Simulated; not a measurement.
# SrAlGeH: a line through a two-coordinate scan

How does the energy of SrAlGeH (P3m1, No. 156; 4 atoms in the cell) vary with lattice constant a (and b), at lattice constant c = 4.784 Å?

Method: DFT PBE, scalar-relativistic, plane waves, PAW.

18 further runs of the same task are left out: 18 set aside as unsound or not needed.

## (1) The system as given

Symmetry: P3m1, No. 156, trigonal system. The conventional cell has a = 4.268 Å, b = 4.268 Å, c = 4.983 Å, α = 90.00°, β = 90.00°, γ = 120.00°. Around Sr (site symmetry 3m) lie 3 H at 2.52 Å. Al (site symmetry 3m) is surrounded by 1 H at 1.75 Å. Ge (site symmetry 3m) has 3 Al at 2.52 Å as nearest neighbours. H (site symmetry 3m) is surrounded by 1 Al at 1.75 Å and 3 Sr at 2.52 Å.

As a file:

```cif
data_structure
_symmetry_space_group_name_H-M 'P 1'
_symmetry_Int_Tables_number 1
_cell_length_a 4.2682
_cell_length_b 4.2682
_cell_length_c 4.9834
_cell_angle_alpha 90.000
_cell_angle_beta 90.000
_cell_angle_gamma 120.000
_cell_volume 78.62
loop_
_atom_site_label
_atom_site_type_symbol
_atom_site_fract_x
_atom_site_fract_y
_atom_site_fract_z
_atom_site_occupancy
Sr1 Sr 0.33333 0.66667 0.00196 1
Al1 Al 0.00000 0.00000 0.45785 1
Ge1 Ge 0.66667 0.33333 0.56250 1
H1 H 0.00000 0.00000 0.10688 1
```

It goes back to an entry of the Materials Project, which need not be the stable form.

It is the result of an earlier relaxation at this level (volume 19.66 Å³/atom; gap on the mesh: 0.68 eV).

## (2) The scan

The energy is mapped over the lattice constants a and c of the conventional cell.

- lattice constant a (and b): 7 values from 4.140 to 4.396 Å
- lattice constant c: 7 values from 4.385 to 5.581 Å

Nothing else is relaxed (fractional coordinates fixed). Energies count from the relaxed crystal. Points are written as (first, second).

## (3) Grid point (4.140 Å, 4.784 Å)

Contents of input.yaml:

```yaml
crystal:
  lattice:
    - [4.1402, 0.0, 0.0]
    - [-2.0701, 3.5855183768, 0.0]
    - [0.0, 0.0, 4.7841]
  atoms:
    - { symbol: Sr, position: [0.3333333333, 0.6666666667, 0.0019631141] }
    - { symbol: Al, position: [0.0, 0.0, 0.457849466] }
    - { symbol: Ge, position: [0.6666666667, 0.3333333333, 0.5625038021] }
    - { symbol: H, position: [0.0, 0.0, 0.1068816178] }
basis:
  ecutwfc: 520.0
kpoints:
  mp_grid: { grid: [9, 9, 6] }
hamiltonian:
  xc: pbe
scf:
  occupations: { method: gaussian, width: 0.05 }
output:
  forces: true
  stress: true
  eigenvalues: true
  write_density: true
  write_potential: true
  elf: true
  volumetric_format: npy
```

Started as:

```console
dft run input.yaml --threads 1 --pin off --max-ram 2048MiB --backend cpu --events-out ev --progress --plain --runs-dir out
```

The program printed:

```text
Warning: RAYON_NUM_THREADS=1 ignored (pool sized by the plan → 1); use --threads N
Engine: dft, x86_64-unknown-linux-gnu
Pseudopotentials: kind: paw
Pseudopotential: Sr, paw, valence charge 10, recommended cutoff 420 eV (normal), Sr.paw
Pseudopotential: Al, paw, valence charge 3, recommended cutoff 420 eV (normal), Al.paw
Pseudopotential: Ge, paw, valence charge 14, recommended cutoff 420 eV (normal), Ge.paw
Pseudopotential: H, paw, valence charge 1, recommended cutoff 420 eV (normal), H.paw
Functional definition: PBE
  parameter kappa = 0.804
  parameter beta = 0.06672455060314922
  exchange = pbe_x(kappa = kappa, mu = beta*pi^2/3)
  correlation = pbe_c(beta = beta)
Crystal: 4 atoms, lattice volume = 71.019 Å³
Basis set: ecut = 520 eV, 1907 PW (Γ), exchange–correlation on 64×64×72 points (8 copies of the dense FFT grid, shifted against one another)
Bands: 18, of which v1, the nominal top of the filled ones, is band 14 counted from 1 (13 counted from 0)
Symmetry: 6 space group operations
Space group: P3m1 (ITA 156), of the structure as read, at distance tolerance 4.1e-5 Å
k-points: 62 of 486 (time reversal used)
Non-local potential: Sr, projectors of the file, l = 0: 3, l = 1: 2, l = 2: 2
Non-local potential: Al, projectors of the file, l = 0: 2, l = 1: 2, l = 2: 1
Non-local potential: Ge, projectors of the file, l = 0: 2, l = 1: 2, l = 2: 3, l = 3: 1
Non-local potential: H, projectors of the file, l = 0: 2, l = 1: 1
PAW form: soft (Blöchl's): semilocal exchange-correlation on the pseudo side does not see the compensation charge
PAW one-centre angular grid: Sr, 110 points (default); XC on 64 Gauss nodes
PAW one-centre angular grid: Al, 110 points (default); XC on 64 Gauss nodes
PAW one-centre angular grid: Ge, 590 points (default); XC on 64 Gauss nodes
PAW one-centre angular grid: H, 110 points (default); XC on 64 Gauss nodes
Initial density: superposition of atomic densities (neutral atoms: chi_scale 0, normalization atom), corrected by the library's trained network
Initial wavefunctions: pseudopotential atomic-orbital guess
Functional: x = pbe(κ = 0.804, μ = 0.2195149727645171), c = pbe(β = 0.06672455060314922)
SCF iter   1: F=—  HF=-8394.467108 eV  |F-HF|=—  |Δ(HF+E_count)|=         —  Δρ=2.18e-3  dr2=3.75e-3  ethr=1.77e-3  ⟨swp⟩=7.1  Hψ=6914  notcnv=0
preconditioner: auto → Resta (q_TF=auto, 2.336 Å⁻¹)  ε∞=3.1  [insulator: Δε(μ)=0.682 eV  Ē_g=12.204 eV  σ=0.050 eV  W_gap=1.00  n_scr=20 (ndim 8)  ℏωp=17.6 eV  f_vac=0.000  D(μ)=0.00/eV (n_scr^D=0)  ε∞_Penn≈3.1]
SCF iter   2: F=—  HF=-8394.467335 eV  |F-HF|=—  |Δ(HF+E_count)|=   2.27e-4  Δρ=1.33e-3  dr2=1.43e-3  ethr=1.34e-5  ⟨swp⟩=2.2  Hψ=2140  notcnv=0
SCF iter   3: F=—  HF=-8394.467360 eV  |F-HF|=—  |Δ(HF+E_count)|=   2.50e-5  Δρ=4.59e-4  dr2=2.36e-4  ethr=5.12e-6  ⟨swp⟩=2.0  Hψ=1922  notcnv=0
SCF iter   4: F=—  HF=-8394.467233 eV  |F-HF|=—  |Δ(HF+E_count)|=   1.27e-4  Δρ=1.58e-4  dr2=3.18e-5  ethr=8.42e-7  ⟨swp⟩=2.0  Hψ=1922  notcnv=0
SCF iter   5: F=—  HF=-8394.467197 eV  |F-HF|=—  |Δ(HF+E_count)|=   3.58e-5  Δρ=8.59e-5  dr2=8.21e-6  ethr=1.13e-7  ⟨swp⟩=2.8  Hψ=1739  notcnv=0
SCF iter   6: F=-8394.467195 eV  HF=-8394.467195 eV  |F-HF|=9.22e-9  |Δ(HF+E_count)|=   1.75e-6  Δρ=1.08e-5  dr2=9.50e-8  ethr=3.57e-10  ⟨swp⟩=11.3  Hψ=10620  notcnv=0
SCF 1 converged in 6 iterations: F = -8394.467195 eV  dr2 = 9.50e-8
SCF converged after 6 iterations
Free energy (F): -8394.467195 eV
Harris-Foulkes:  -8394.467195 eV  (|F-HF|=9.22e-9)
Internal energy: -8394.467195 eV  (E = F + TS)
E sigma→0 (E₀):  -8394.467195 eV
Fermi energy:    8.852840 eV
--- Per-component energies (eV) ---
  E_band       = -209.352123
  E_kinetic    = 398.371326
  E_local      = -3215.365349  (includes V_loc(G=0)·N_el)
  E_nonlocal   = 632.950030
  E_hartree    = 1302.384305
  E_xc         = -300.255658
  E_vxc        = -270.822033  (∫ρ·V_xc dr)
  E_paw        = -5183.165489  (= ΣΔE_a)
  E_vpaw       = -359.261256  (= ΣTr[D̂ρ^β])
  E_aug_tail   = -0.000290  (compensation charges beyond the density's cutoff)
  E_ewald      = -2029.386070
  E_smearing   = -0.000000  (= −TS)
  E_closure    = -0.000000  (closes the sum)
  Σ components = -8394.467195   (vs F -8394.467195, Δ=0.00e0)
--- Forces (eV/Å), atoms counted from 1 ---
  atom   1  Sr     0.00000000    -0.00000000     0.05996067
  atom   2  Al     0.00000000     0.00000000     0.29128603
  atom   3  Ge    -0.00000000    -0.00000000     0.02785787
  atom   4  H     -0.00000000    -0.00000000    -0.37910197
  max |Σ_I F_I| component: 2.60e-6 eV/Å
--- Stress (GPa, compression-positive) ---
        7.166022      -0.000000       0.000000
        0.000000       7.166022      -0.000000
        0.000000      -0.000000       5.745946
  P = ⅓ Tr σ = 6.6927 GPa (66.927 kbar)
--- Band table (eV; the first three rows and the last of 62) ---
  k-point 0: bands = ["-26.3546", "-14.9843", "-14.9843", "-14.9337", "-14.9337", "-14.9309", "-8.5224", "-8.3141", "-8.3141", "-1.6882", "3.7726", "7.0909", "7.8902", "7.8902", "10.1685", "11.8575", "11.8575", "13.1672"]
  k-point 1: bands = ["-26.3542", "-14.9843", "-14.9843", "-14.9338", "-14.9338", "-14.9307", "-8.5491", "-8.3129", "-8.3129", "-1.5331", "3.3565", "7.4533", "7.9874", "7.9874", "10.3397", "11.2782", "11.2782", "12.7240"]
  k-point 2: bands = ["-26.3534", "-14.9842", "-14.9842", "-14.9340", "-14.9340", "-14.9304", "-8.6012", "-8.3104", "-8.3104", "-1.1742", "2.6029", "8.1316", "8.2161", "8.2161", "10.6510", "10.6833", "10.6833", "11.8078"]
  k-point 61: bands = ["-26.3329", "-14.9824", "-14.9812", "-14.9360", "-14.9346", "-14.9263", "-8.5380", "-8.5132", "-8.4917", "0.4894", "2.2481", "4.5375", "5.5004", "7.2464", "10.9846", "12.7934", "13.9580", "13.9982"]
```

Wall time 25 s (1 thread of Intel Xeon at 2.50GHz (Skylake/Cascade Lake), shared host); peak memory 0.44 GiB.

Density in a lattice plane of the grid's cell (edges 4.14 and 4.78 Å, at 0.000 of the third edge), which holds Al and H.

Values in e/Å³, 12 rows by 10 columns:
```
0.13 0.10 0.07 0.08 0.14 0.18 0.14 0.08 0.07 0.10
0.07 0.07 0.07 0.08 0.11 0.13 0.11 0.08 0.07 0.07
0.09 0.09 0.10 0.12 0.14 0.15 0.14 0.12 0.10 0.09
0.14 0.15 0.17 0.18 0.19 0.20 0.19 0.18 0.17 0.15
0.11 0.16 0.24 0.24 0.24 0.25 0.26 0.22 0.24 0.16
0.07 0.10 0.24 0.26 0.24 0.24 0.24 0.25 0.24 0.10
0.06 0.09 0.21 0.21 0.19 0.18 0.19 0.21 0.21 0.09
0.18 0.19 0.19 0.15 0.13 0.12 0.13 0.15 0.19 0.19
0.49 0.35 0.18 0.11 0.09 0.09 0.09 0.11 0.18 0.35
1.18 0.58 0.20 0.09 0.09 0.09 0.09 0.09 0.20 0.58
1.72 0.62 0.18 0.10 0.13 0.16 0.13 0.10 0.18 0.62
0.42 0.26 0.12 0.09 0.16 0.21 0.16 0.09 0.12 0.26
```
Columns run along the first of these edges and rows up along the second, over one cell in 10 and 12 even steps from the bottom left corner. Atoms in the plane (fractional): Al at (0.00, 0.46), H at (0.00, 0.11).

ELF in the same plane.

Ten even steps from ' ' (0.02) to '@' (1.00):
```
%%##**--..      ....::....      ..--**##
----::..          ......          ..::--
........                          ......
........................................
::::::::--------------------------::::::
------====++++++++======++++++++====----
::--==++******++++++++++++********++==--
  ..--++**##****++++++++++****##**++--..
    ..==**####**++++==++++**####**==..  
::    ::**####****++++++****####**::    
....  ..++####****++++++****####++..  ..
      ..==******++++++++++******==..    
......::--==++++++======++++++==--::....
##**++==--------------------------==++**
@@@@%%**==::::..............::::==**%%@@
@@@@@@%%++::..              ..::++%%@@@@
@@@@@@@@**::                  ::**@@@@@@
@@@@@@@@**..      ......      ::**@@@@@@
@@@@@@%%==..    ..::::::..    ..==%%@@@@
@@@@@@##::      ..::::::..      ::**@@@@
```
Columns run along the first of these edges and rows up along the second, over one cell in 20 and 20 even steps from the bottom left corner. Atoms in the plane (fractional): Al at (0.00, 0.46), H at (0.00, 0.11).

Both are smooth fields of the valence electrons: close to the nuclei they are not physical.

The highest ELF values outside the cores: 1.00 at H; 0.87 on the Al–Ge line, 1.0 Å from Al; 0.77 beside Ge, off the lines to its neighbours, 1.5 Å from Ge.

On the map this point reads 36 meV/atom.

## (4) Grid point (4.226 Å, 4.784 Å)

input.yaml: that of step 3 with these lines changed.

```diff
@@ -2,4 +2,4 @@
   lattice:
-    - [4.1402, 0.0, 0.0]
-    - [-2.0701, 3.5855183768, 0.0]
+    - [4.2255, 0.0, 0.0]
+    - [-2.11275, 3.6593903437, 0.0]
     - [0.0, 0.0, 4.7841]
```

Started as:

```console
dft run input.yaml --threads 1 --pin off --max-ram 2048MiB --backend cpu --events-out ev --progress --plain --runs-dir out
```

The program printed:

```text
[... 38 lines left out ...]
SCF 1 converged in 7 iterations: F = -8394.557331 eV  dr2 = 8.29e-9
SCF converged after 7 iterations
Free energy (F): -8394.557331 eV
Harris-Foulkes:  -8394.557332 eV  (|F-HF|=3.00e-9)
Internal energy: -8394.557331 eV  (E = F + TS)
E sigma→0 (E₀):  -8394.557331 eV
Fermi energy:    8.396629 eV
--- Per-component energies (eV) ---
  E_band       = -221.807908
  E_kinetic    = 396.123926
  E_local      = -3253.823803  (includes V_loc(G=0)·N_el)
  E_nonlocal   = 632.491932
  E_hartree    = 1316.004835
  E_xc         = -299.259849
  E_vxc        = -269.503004  (∫ρ·V_xc dr)
  E_paw        = -5183.030719  (= ΣΔE_a)
  E_vpaw       = -359.108938  (= ΣTr[D̂ρ^β])
  E_aug_tail   = -0.000293  (compensation charges beyond the density's cutoff)
  E_ewald      = -2003.063361
  E_smearing   = -0.000000  (= −TS)
  E_closure    = -0.000000  (closes the sum)
  Σ components = -8394.557331   (vs F -8394.557331, Δ=0.00e0)
--- Forces (eV/Å), atoms counted from 1 ---
  atom   1  Sr     0.00000000     0.00000000     0.03960376
  atom   2  Al     0.00000000     0.00000000     0.35021946
  atom   3  Ge     0.00000000    -0.00000000    -0.00380038
  atom   4  H      0.00000000    -0.00000000    -0.38603546
  max |Σ_I F_I| component: 1.26e-5 eV/Å
--- Stress (GPa, compression-positive) ---
        2.766956       0.000000       0.000000
        0.000000       2.766956      -0.000000
        0.000000      -0.000000       4.450563
  P = ⅓ Tr σ = 3.3282 GPa (33.282 kbar)
--- Band table (eV; the first three rows and the last of 62) ---
  k-point 0: bands = ["-26.8924", "-15.4427", "-15.4427", "-15.3933", "-15.3933", "-15.3880", "-9.0333", "-8.8548", "-8.8548", "-1.9193", "3.3998", "6.7956", "7.3951", "7.3951", "9.4750", "11.2789", "11.2789", "12.6308"]
  k-point 1: bands = ["-26.8920", "-15.4427", "-15.4427", "-15.3934", "-15.3934", "-15.3879", "-9.0566", "-8.8536", "-8.8536", "-1.7721", "3.0032", "7.1114", "7.4925", "7.4925", "9.6537", "10.7169", "10.7169", "12.2385"]
  k-point 2: bands = ["-26.8913", "-15.4426", "-15.4426", "-15.3936", "-15.3936", "-15.3875", "-9.1021", "-8.8512", "-8.8512", "-1.4309", "2.2744", "7.7218", "7.7218", "7.7219", "9.9011", "10.1322", "10.1322", "11.3200"]
  k-point 61: bands = ["-26.8759", "-15.4411", "-15.4402", "-15.3952", "-15.3940", "-15.3842", "-9.0347", "-9.0342", "-8.9980", "0.1479", "1.8801", "4.1400", "5.1636", "6.8316", "10.4768", "12.1728", "13.2516", "13.4242"]
```

It took 27 s on 1 thread of Intel Xeon at 2.50GHz (Skylake/Cascade Lake), shared host; peak memory 0.41 GiB.

Density in a lattice plane of the grid's cell (edges 4.23 and 4.78 Å, at 0.000 of the third edge), which holds Al and H.

Ten even steps from '0' (0.06 e/Å³) to '9' (1.78 e/Å³):
```
0000000000000000000000
0000000000000000000000
0000000000000000000000
0000000000000000000000
0000000000000000000000
0000000000000000000000
0000000000000000000000
0000000000000000000000
0000011000000010010000
0000011100000000110000
0000000000000000000000
0000000000000000000000
0000000000000000000000
1110000000000000000011
2211000000000000000112
4321000000000000000123
8631000000000000000136
9731000000000000000137
5421000000000000000124
2110000000000000000011
```
Columns run along the first of these edges and rows up along the second, over one cell in 22 and 20 even steps from the bottom left corner. Atoms in the plane (fractional): Al at (0.00, 0.46), H at (0.00, 0.11).

ELF in the same plane.

Ten even steps from '0' (0.01) to '9' (1.00):
```
8764100001111100001467
3321000000111000000123
1111000000000000000111
1111111111111111111111
2222333333333333333222
3334455554444455554433
2345666655555556666543
1125677665555566776521
0003677765545567776300
2001577765555567775100
1100477766555667764001
0001356665555566653100
1112345554444455543211
7764433333333333334467
9987532111111111235789
9998631000000000136899
9999741000000000147999
9999830000111000037999
9999620001121100026999
9998410001222100014899
```
Columns run along the first of these edges and rows up along the second, over one cell in 22 and 20 even steps from the bottom left corner. Atoms in the plane (fractional): Al at (0.00, 0.46), H at (0.00, 0.11).

Both are smooth fields of the valence electrons: close to the nuclei they are not physical.

The highest ELF values outside the cores: 1.00 at H; 0.87 on the Al–Ge line, 1.0 Å from Al; 0.78 beside Ge, off the lines to its neighbours, 1.5 Å from Ge.

On the map this point reads 13 meV/atom.

## (5) Changing settings: symmetry.detect false, preconditioner kerker_dos, scf.algorithm density_mixing

input.yaml: that of step 4 with these lines changed.

```diff
@@ -10,2 +10,3 @@
     - { symbol: H, position: [0.0, 0.0, 0.1068816178] }
+  symmetry: { detect: false }
 basis:
@@ -18,9 +19,7 @@
   occupations: { method: gaussian, width: 0.05 }
+  mixing: { preconditioner: kerker_dos }
+  algorithm: density_mixing
 output:
   forces: true
+  eigenvalues: true
   stress: true
-  eigenvalues: true
-  write_density: true
-  write_potential: true
-  elf: true
-  volumetric_format: npy
```

Started as:

```console
dft run input.yaml --threads 1 --pin off --max-ram 2048MiB --backend cpu --events-out ev --progress --plain --runs-dir out
```

The program printed, shortened:

```text
Warning: RAYON_NUM_THREADS=1 ignored (pool sized by the plan → 1); use --threads N
[...]
Pseudopotentials: kind: paw
Pseudopotential: Sr, paw, valence charge 10, recommended cutoff 420 eV (normal), Sr.paw
Pseudopotential: Al, paw, valence charge 3, recommended cutoff 420 eV (normal), Al.paw
Pseudopotential: Ge, paw, valence charge 14, recommended cutoff 420 eV (normal), Ge.paw
Pseudopotential: H, paw, valence charge 1, recommended cutoff 420 eV (normal), H.paw
Functional definition: PBE
[...]
Crystal: 4 atoms, lattice volume = 73.975 Å³
Basis set: ecut = 520 eV, 1979 PW (Γ), exchange–correlation on 64×64×72 points (8 copies of the dense FFT grid, shifted against one another)
Bands: 18, of which v1, the nominal top of the filled ones, is band 14 counted from 1 (13 counted from 0)
Symmetry: 1 space group operations
k-points: 244 of 486 (time reversal used)
[...]
SCF iter   6: F=-8394.557331 eV  HF=-8394.557331 eV  |F-HF|=7.29e-9  |Δ(HF+E_count)|=   5.43e-8  Δρ=7.57e-6  dr2=3.07e-8  ethr=3.57e-10  ⟨swp⟩=8.0  Hψ=25090  notcnv=0
[...]
SCF converged after 6 iterations
Free energy (F): -8394.557331 eV
[...]
E sigma→0 (E₀):  -8394.557331 eV
Fermi energy:    8.396631 eV
[...]
--- Forces (eV/Å), atoms counted from 1 ---
  atom   1  Sr    -0.00000024     0.00000012     0.03946151
  atom   2  Al     0.00000009     0.00000158     0.35027314
  atom   3  Ge    -0.00000002    -0.00000135    -0.00377677
  atom   4  H      0.00000001    -0.00000022    -0.38604239
[...]
--- Stress (GPa, compression-positive) ---
        2.766904      -0.000000      -0.000000
       -0.000000       2.766911      -0.000001
       -0.000000      -0.000005       4.450807
  P = ⅓ Tr σ = 3.3282 GPa (33.282 kbar)
--- Band table (eV; the first three rows and the last of 244) ---
  k-point 0: bands = ["-26.8924", "-15.4429", "-15.4429", "-15.3935", "-15.3935", "-15.3882", "-9.0333", "-8.8547", "-8.8547", "-1.9193", "3.3998", "6.7955", "7.3951", "7.3951", "9.4749", "11.2789", "11.2789", "12.6308"]
[...]
```

Wall time 64 s (1 thread of Intel Xeon at 2.50GHz (Skylake/Cascade Lake), shared host); peak memory 0.65 GiB.

| run | ending | energy change | pressure (GPa) | gap (eV) | force (eV/Å) | cycles | time |
| --- | --- | --- | --- | --- | --- | --- | --- |
| step 4 | converged | 0 | 3.3 | 0.63 | 0.39 | 7 | 27 s |
| variant | converged | 0.0 meV/atom | 3.3 | 0.63 | 0.39 | 6 | 64 s |

Same state: the changed use of symmetry, mixing and solver leaves the energy within 0.5 meV/atom.

## (6) Point (4.268 Å, 4.784 Å)

input.yaml: that of step 4 with these lines changed.

```diff
@@ -2,4 +2,4 @@
   lattice:
-    - [4.2255, 0.0, 0.0]
-    - [-2.11275, 3.6593903437, 0.0]
+    - [4.2682298853, 0.0, 0.0]
+    - [-2.1341149426, 3.6963955098, 0.0]
     - [0.0, 0.0, 4.7841]
@@ -22,5 +22 @@
   eigenvalues: true
-  write_density: true
-  write_potential: true
-  elf: true
-  volumetric_format: npy
```

Started as:

```console
dft run input.yaml --threads 1 --pin off --max-ram 2048MiB --backend cpu --events-out ev --progress --plain --runs-dir out
```

The program printed, shortened:

```text
Warning: RAYON_NUM_THREADS=1 ignored (pool sized by the plan → 1); use --threads N
[...]
Pseudopotentials: kind: paw
Pseudopotential: Sr, paw, valence charge 10, recommended cutoff 420 eV (normal), Sr.paw
Pseudopotential: Al, paw, valence charge 3, recommended cutoff 420 eV (normal), Al.paw
Pseudopotential: Ge, paw, valence charge 14, recommended cutoff 420 eV (normal), Ge.paw
Pseudopotential: H, paw, valence charge 1, recommended cutoff 420 eV (normal), H.paw
Functional definition: PBE
[...]
Crystal: 4 atoms, lattice volume = 75.479 Å³
Basis set: ecut = 520 eV, 2015 PW (Γ), exchange–correlation on 64×64×72 points (8 copies of the dense FFT grid, shifted against one another)
Bands: 18, of which v1, the nominal top of the filled ones, is band 14 counted from 1 (13 counted from 0)
Symmetry: 6 space group operations
Space group: P3m1 (ITA 156), of the structure as read, at distance tolerance 4.2e-5 Å
[...]
SCF iter   7: F=-8394.574281 eV  HF=-8394.574281 eV  |F-HF|=1.04e-8  |Δ(HF+E_count)|=   4.40e-8  Δρ=4.14e-6  dr2=1.81e-8  ethr=3.57e-10  ⟨swp⟩=7.0  Hψ=6004  notcnv=0
[...]
SCF converged after 7 iterations
Free energy (F): -8394.574281 eV
[...]
E sigma→0 (E₀):  -8394.574281 eV
Fermi energy:    8.171378 eV
[...]
--- Forces (eV/Å), atoms counted from 1 ---
  atom   1  Sr    -0.00000000    -0.00000000     0.02921952
  atom   2  Al    -0.00000000    -0.00000000     0.37027350
  atom   3  Ge     0.00000000     0.00000000    -0.01265453
  atom   4  H     -0.00000000    -0.00000000    -0.38684503
[...]
--- Stress (GPa, compression-positive) ---
        0.881397       0.000000       0.000000
        0.000000       0.881397       0.000000
        0.000000       0.000000       3.882793
  P = ⅓ Tr σ = 1.8819 GPa (18.819 kbar)
--- Band table (eV; the first three rows and the last of 62) ---
  k-point 0: bands = ["-27.1541", "-15.6643", "-15.6643", "-15.6151", "-15.6151", "-15.6086", "-9.2826", "-9.1169", "-9.1169", "-2.0291", "3.2181", "6.6561", "7.1606", "7.1606", "9.1427", "10.9997", "10.9997", "12.3737"]
[...]
```

Wall time 22 s (1 thread of Intel Xeon at 2.50GHz (Skylake/Cascade Lake), shared host); peak memory 0.41 GiB.

That is 9 meV/atom from the zero.

(Continued in part 2 of 2.)
